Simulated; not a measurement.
**F3GaH4OSi: Born-Oppenheimer dynamics**

What does F3GaH4OSi do in its first 30 fs with a Langevin thermostat, with the temperature set to 700 K?

Program: an electronic-structure code, Gaussian basis. Level of theory: PBE/6-31G* with D4 dispersion. These are calculated values, not measurements.

### 1 The relaxed structure

An earlier PBE0-D4 in a triple-zeta def2 set relaxation fixed the geometry.

SMILES `[F][Ga-]([F])([F])[OH+][SiH3]`, 10 atoms, charge 0, spin multiplicity 1.

Atoms are counted from 1 here; the program's logs count them from 0.

Bond lengths: F1–Ga2 1.742 Å, Ga2–F3 1.758 Å, Ga2–F4 1.750 Å, Ga2–O5 2.011 Å, O5–Si6 1.714 Å, O5–H7 0.963 Å, Si6–H8 1.475 Å, Si6–H9 1.471 Å, Si6–H10 1.482 Å. Angles: F1–Ga2–F3 116.9°, F1–Ga2–F4 117.4°, F1–Ga2–O5 106.1°, F3–Ga2–F4 119.1°, F3–Ga2–O5 92.3°, F4–Ga2–O5 97.2°, Ga2–O5–Si6 121.4°, Ga2–O5–H7 112.5°, Si6–O5–H7 117.4°, O5–Si6–H8 109.7°, O5–Si6–H9 105.4°, O5–Si6–H10 104.2°, H8–Si6–H9 113.8°, H8–Si6–H10 110.8°, H9–Si6–H10 112.3°.

### 2 Dynamics

File in.yaml:

```yaml
crystal:
  periodic: [false, false, false]
  atoms:
    - {symbol: F, position_ang: [-1.862792, -2.116008, 0.711917]}
    - {symbol: Ga, position_ang: [-0.399143, -1.665593, -0.117582]}
    - {symbol: F, position_ang: [1.052794, -1.501885, 0.860469]}
    - {symbol: F, position_ang: [-0.246401, -2.135451, -1.796365]}
    - {symbol: O, position_ang: [-0.517173, 0.318747, -0.422072]}
    - {symbol: Si, position_ang: [0.533391, 1.409429, 0.379995]}
    - {symbol: H, position_ang: [-0.781023, 0.539019, -1.321555]}
    - {symbol: H, position_ang: [1.921451, 1.179616, -0.063017]}
    - {symbol: H, position_ang: [0.320906, 1.172906, 1.816473]}
    - {symbol: H, position_ang: [0.061092, 2.748021, -0.045262]}
basis:
  gaussian: {orbitals: "6-31G*"}
hamiltonian: {xc: {name: PBE}, dispersion: d4}
md: {timestep: 1 fs, n_steps: 30, ensemble: nvt_langevin, temperature: 700, initial_velocities: maxwell_boltzmann, friction: 0.01, seed: 224}
```

Run with:

```sh
$ dft run in.yaml --threads 4 --pin off --events-out ev --progress --plain --max-ram 11315MiB
```

Output:

```text
Functional definition: PBE
  name "PBE"
  cite "Perdew, Burke & Ernzerhof, Phys. Rev. Lett. 77, 3865 (1996) doi:10.1103/PhysRevLett.77.3865"
  parent pbe
  parameter kappa = 0.804
  parameter beta = 0.06672455060314922
  exchange = pbe_x(kappa = kappa, mu = beta*pi^2/3)
  correlation = pbe_c(beta = beta)
1297 factors; their error is unknown
mean field evaluation 1: about -70483.3604 eV, gradient 7.9e1 eV
mean field evaluation 2: about -70449.8168 eV, gradient 1.7e2 eV
mean field evaluation 4: about -70492.5998 eV, gradient 9.0e0 eV
mean field evaluation 8: about -70492.7318 eV, gradient 1.6e-1 eV
mean field evaluation 16: about -70492.6644 eV, gradient 3.7e-4 eV
mean field -70492.66438833 eV, -2590.5576346272 hartree, gradient 4.5e-5 eV, S^2 0.000000; 0 other end points of the search recorded, 0 dependent functions left out
the calculation of the forces begins
reference -70492.66444793 eV, -2590.5576368174 hartree; 42, 42 occupied and 80, 80 virtual orbitals, 1297 factors
md step     0: t =     0.00 fs  T =   630.0 K  F+E_penalty+E_count = -70492.88902681 eV  E_kin = 0.814338 eV  (28 SCF iters)
these checks for a lower state are left out or cut short: starts, cluster_reference, orbital_swaps, neighbouring_geometries, increment
1297 factors; their error is unknown
mean field -70492.63926814 eV, -2590.5567114773 hartree, gradient 1.2e-5 eV, S^2 0.000000; 0 other end points of the search recorded, 0 dependent functions left out
the calculation of the forces begins
reference -70492.63932776 eV, -2590.5567136680 hartree; 42, 42 occupied and 80, 80 virtual orbitals, 1297 factors
md step     1: t =     1.00 fs  T =   648.6 K  F+E_penalty+E_count = -70492.86397494 eV  E_kin = 0.838398 eV  (28 SCF iters, 3 dispersion substeps)
these checks for a lower state are left out or cut short: starts, cluster_reference, orbital_swaps, neighbouring_geometries, increment
1297 factors; their error is unknown
mean field evaluation 32: about -70492.5702 eV, gradient 1.1e-5 eV
mean field -70492.57016970 eV, -2590.5541721564 hartree, gradient 1.1e-5 eV, S^2 0.000000; 0 other end points of the search recorded, 0 dependent functions left out
the calculation of the forces begins
reference -70492.57022930 eV, -2590.5541743465 hartree; 42, 42 occupied and 80, 80 virtual orbitals, 1297 factors
md step     2: t =     2.00 fs  T =   622.6 K  F+E_penalty+E_count = -70492.79489126 eV  E_kin = 0.804790 eV  (28 SCF iters, 3 dispersion substeps)
[... from here on, the SCF cycles and remarks between the steps are left out ...]
md step     3: t =     3.00 fs  T =   564.5 K  F+E_penalty+E_count = -70492.72381421 eV  E_kin = 0.729701 eV  (28 SCF iters, 3 dispersion substeps)
md step     4: t =     4.00 fs  T =   513.0 K  F+E_penalty+E_count = -70492.68898187 eV  E_kin = 0.663147 eV  (29 SCF iters, 3 dispersion substeps)
md step     5: t =     5.00 fs  T =   468.5 K  F+E_penalty+E_count = -70492.66603583 eV  E_kin = 0.605558 eV  (29 SCF iters, 3 dispersion substeps)
md step     6: t =     6.00 fs  T =   476.8 K  F+E_penalty+E_count = -70492.62102849 eV  E_kin = 0.616323 eV  (29 SCF iters, 3 dispersion substeps)
md step     7: t =     7.00 fs  T =   425.3 K  F+E_penalty+E_count = -70492.53646317 eV  E_kin = 0.549717 eV  (29 SCF iters, 3 dispersion substeps)
md step     8: t =     8.00 fs  T =   381.6 K  F+E_penalty+E_count = -70492.45387810 eV  E_kin = 0.493224 eV  (29 SCF iters, 3 dispersion substeps)
md step     9: t =     9.00 fs  T =   359.5 K  F+E_penalty+E_count = -70492.42867579 eV  E_kin = 0.464728 eV  (27 SCF iters, 3 dispersion substeps)
md step    10: t =    10.00 fs  T =   418.6 K  F+E_penalty+E_count = -70492.43921712 eV  E_kin = 0.541111 eV  (29 SCF iters, 3 dispersion substeps)
md step    11: t =    11.00 fs  T =   419.1 K  F+E_penalty+E_count = -70492.44274453 eV  E_kin = 0.541771 eV  (28 SCF iters, 3 dispersion substeps)
md step    12: t =    12.00 fs  T =   389.2 K  F+E_penalty+E_count = -70492.44750552 eV  E_kin = 0.503046 eV  (26 SCF iters, 3 dispersion substeps)
md step    13: t =    13.00 fs  T =   419.3 K  F+E_penalty+E_count = -70492.48224418 eV  E_kin = 0.542018 eV  (25 SCF iters, 3 dispersion substeps)
md step    14: t =    14.00 fs  T =   467.7 K  F+E_penalty+E_count = -70492.55711871 eV  E_kin = 0.604604 eV  (26 SCF iters, 3 dispersion substeps)
md step    15: t =    15.00 fs  T =   557.8 K  F+E_penalty+E_count = -70492.64056274 eV  E_kin = 0.721030 eV  (26 SCF iters, 3 dispersion substeps)
md step    16: t =    16.00 fs  T =   588.3 K  F+E_penalty+E_count = -70492.67350169 eV  E_kin = 0.760484 eV  (26 SCF iters, 3 dispersion substeps)
md step    17: t =    17.00 fs  T =   549.3 K  F+E_penalty+E_count = -70492.67186587 eV  E_kin = 0.710072 eV  (26 SCF iters, 3 dispersion substeps)
md step    18: t =    18.00 fs  T =   620.8 K  F+E_penalty+E_count = -70492.69294624 eV  E_kin = 0.802415 eV  (26 SCF iters, 3 dispersion substeps)
md step    19: t =    19.00 fs  T =   685.4 K  F+E_penalty+E_count = -70492.71467483 eV  E_kin = 0.885975 eV  (27 SCF iters, 3 dispersion substeps)
md step    20: t =    20.00 fs  T =   705.8 K  F+E_penalty+E_count = -70492.70151024 eV  E_kin = 0.912303 eV  (28 SCF iters, 3 dispersion substeps)
md step    21: t =    21.00 fs  T =   643.0 K  F+E_penalty+E_count = -70492.65048526 eV  E_kin = 0.831091 eV  (27 SCF iters, 3 dispersion substeps)
md step    22: t =    22.00 fs  T =   644.8 K  F+E_penalty+E_count = -70492.58443796 eV  E_kin = 0.833431 eV  (26 SCF iters, 3 dispersion substeps)
md step    23: t =    23.00 fs  T =   617.7 K  F+E_penalty+E_count = -70492.52575189 eV  E_kin = 0.798454 eV  (25 SCF iters, 3 dispersion substeps)
md step    24: t =    24.00 fs  T =   593.3 K  F+E_penalty+E_count = -70492.48241278 eV  E_kin = 0.766895 eV  (27 SCF iters, 3 dispersion substeps)
md step    25: t =    25.00 fs  T =   516.7 K  F+E_penalty+E_count = -70492.42960904 eV  E_kin = 0.667838 eV  (30 SCF iters, 3 dispersion substeps)
md step    26: t =    26.00 fs  T =   448.9 K  F+E_penalty+E_count = -70492.37533179 eV  E_kin = 0.580201 eV  (29 SCF iters, 3 dispersion substeps)
md step    27: t =    27.00 fs  T =   437.8 K  F+E_penalty+E_count = -70492.36292839 eV  E_kin = 0.565843 eV  (29 SCF iters, 3 dispersion substeps)
md step    28: t =    28.00 fs  T =   473.0 K  F+E_penalty+E_count = -70492.38208114 eV  E_kin = 0.611449 eV  (29 SCF iters, 3 dispersion substeps)
md step    29: t =    29.00 fs  T =   494.9 K  F+E_penalty+E_count = -70492.39923518 eV  E_kin = 0.639710 eV  (29 SCF iters, 3 dispersion substeps)
these checks for a lower state are left out or cut short: starts, cluster_reference, orbital_swaps, neighbouring_geometries, increment
1297 factors; their error is unknown
mean field -70492.19220251 eV, -2590.5402821183 hartree, gradient 5.0e-6 eV, S^2 0.000000; 0 other end points of the search recorded, 0 dependent functions left out
the calculation of the forces begins
reference -70492.19226172 eV, -2590.5402842940 hartree; 42, 42 occupied and 80, 80 virtual orbitals, 1297 factors
1297 factors; their error is unknown
mean field evaluation 224: about -70492.1922 eV, gradient 4.9e-6 eV
mean field -70492.19220251 eV, -2590.5402821183 hartree, gradient 4.9e-6 eV, S^2 0.000000; 1 other end points of the search recorded, 0 dependent functions left out
the calculation of the forces begins
reference -70492.19226172 eV, -2590.5402842940 hartree; 42, 42 occupied and 80, 80 virtual orbitals, 1297 factors
md step    30: t =    30.00 fs  T =   510.6 K  F+E_penalty+E_count = -70492.41915398 eV  E_kin = 0.659952 eV  (28 SCF iters, 3 dispersion substeps)
Total energy: -70492.41921319 eV, -2590.5486246068 hartree
Atom 0 at    -1.861239    -2.262587     0.580485 Å, force     0.721704    -0.105403    -0.153136 eV/Å
Atom 1 at    -0.297839    -1.693193    -0.078404 Å, force    -0.963101     0.079891    -1.070332 eV/Å
Atom 2 at     1.036358    -1.363505     1.067982 Å, force    -0.235577    -0.179824    -0.357825 eV/Å
Atom 3 at    -0.141008    -1.905761    -1.891629 Å, force     0.139081    -0.107477     1.377559 eV/Å
Atom 4 at    -0.789579     0.267769    -0.279261 Å, force     0.025822     0.420008     0.080729 eV/Å
Atom 5 at     0.517136     1.363936     0.281265 Å, force    -0.497017    -1.211052    -1.744922 eV/Å
Atom 6 at    -1.313698     0.486819    -1.107805 Å, force     0.838150    -0.151353     0.934937 eV/Å
Atom 7 at     1.784370     0.750730    -0.211561 Å, force     0.052053     0.431658    -0.439528 eV/Å
Atom 8 at     0.737454     1.289959     1.708661 Å, force    -0.545821     0.418360     0.948595 eV/Å
Atom 9 at    -0.034161     2.541456    -0.463603 Å, force     0.464707     0.405192     0.423923 eV/Å
Dipole moment:     0.126132     1.018675    -0.077951 e Å
```

Run time: 41 s. Hardware: 4 threads of Arm Neoverse V2, shared host.

### 3 Frames and traces

One row in 2; energies are counted from the first frame:

```csv
time (fs),T (K),potential (meV),Si6–H10 (Å)
0.0,630,0.0,1.482
2.0,623,94.1,1.432
4.0,513,200.0,1.449
6.0,477,268.0,1.507
8.0,382,435.1,1.559
10.0,419,449.8,1.586
12.0,389,441.5,1.574
14.0,468,331.9,1.538
16.0,588,215.5,1.492
18.0,621,196.1,1.469
20.0,706,187.5,1.477
22.0,645,304.6,1.508
24.0,593,406.6,1.542
26.0,449,513.7,1.550
28.0,473,506.9,1.539
30.0,511,469.9,1.498
```

Positions (Å) and forces (eV/Å) at 30.0 fs:

```xyz
10

F    -1.861   -2.263    0.580    0.722   -0.105   -0.153
Ga   -0.298   -1.693   -0.078   -0.963    0.080   -1.070
F     1.036   -1.364    1.068   -0.236   -0.180   -0.358
F    -0.141   -1.906   -1.892    0.139   -0.107    1.378
O    -0.790    0.268   -0.279    0.026    0.420    0.081
Si    0.517    1.364    0.281   -0.497   -1.211   -1.745
H    -1.314    0.487   -1.108    0.838   -0.151    0.935
H     1.784    0.751   -0.212    0.052    0.432   -0.440
H     0.737    1.290    1.709   -0.546    0.418    0.949
H    -0.034    2.541   -0.464    0.465    0.405    0.424
```

### 4 Summary of results

| quantity | value |
| --- | --- |
| length | 30 steps of 1.0 fs |
| temperature, first and last frame | 630, 511 K |
| temperature, second half | mean 568 K, from 438 to 706 K |
| swing of the potential | 526 meV |
| range of Si6–H10 | 1.432 to 1.586 Å |

In words: From 630 K at the start the temperature swings between 360 and 706 K: with 10 atoms it has no steady value yet; energy flows between kinetic and potential parts, and any thermostat adds or takes heat. Si6–H10 swings most, by 0.15 Å; no bond breaks. A run of 30 fs gives no averages.
